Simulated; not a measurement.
Predict the output of the script below (unnamed code's Python interface).

Input file `rbna3h4.extxyz`:
```text
8
Lattice="5.285886 0.0 0.0 0.0 5.285886 0.0 0.0 0.0 5.285886" Properties=species:S:1:pos:R:3 pbc="T T T"
Rb    2.64294300    2.64294300    2.64294300
Na    0.00000000    0.00000000    2.64294300
Na    0.00000000    2.64294300    0.00000000
Na    2.64294300    0.00000000    0.00000000
H     2.64294300    2.64294300    0.00000000
H     2.64294300    0.00000000    2.64294300
H     0.00000000    2.64294300    2.64294300
H     0.00000000    0.00000000    0.00000000
```

The script, `robust.py`:
```python
"""Stop the SCF of RbNa3H4 from a callback once the residual is small."""

import dft as az

KMESH = (3, 3, 3)
FUNCTIONAL = "r2scan"
SMEARING = "fixed"

rbna3h4 = az.Crystal.from_extxyz("rbna3h4.extxyz")

model = rbna3h4.calculation().kpoints(*KMESH).functional(FUNCTIONAL).occupations(SMEARING)

token = az.CancelToken()


def watch(event):
    if event["event"] == "scf_iter":
        row = event["data"]
        print(f"iteration {row['iter']:2d}  Harris-Foulkes {row['harris_foulkes_ev']:.5f} eV  residual {row['dr2_ev']:.2e} eV")
        if row["dr2_ev"] < 1e-4:
            token.cancel()


try:
    model.session().plan().execute(on_event=watch, cancel=token)
    print("finished before the stop was seen")
except az.CancelledError:
    print("stopped by the token")
```

```console
$ python robust.py
DeckWarning: basis.ecutwfc = 500 eV, auto-derived from the records' recommended cutoffs: set by Rb (their level for a meta-GGA)
iteration  1  Harris-Foulkes -7808.98947 eV  residual 3.77e-02 eV
iteration  2  Harris-Foulkes -7808.99345 eV  residual 7.17e-03 eV
iteration  3  Harris-Foulkes -7808.99333 eV  residual 4.60e-04 eV
iteration  4  Harris-Foulkes -7808.99353 eV  residual 2.60e-05 eV
stopped by the token
```
(Warnings from the package without file and line.)

Absolute energies stand on the zero of these potentials, so only differences at equal settings mean something. A total without «per atom» is that of the cell as typed. This cell is a computed structure, which may not be the phase found in nature. Timing: 2.1 s on 1 thread of Arm Neoverse V2, on a shared host, peak memory 0.54 GiB.

(Lines on the test bed's own set-up are left out of the output.)
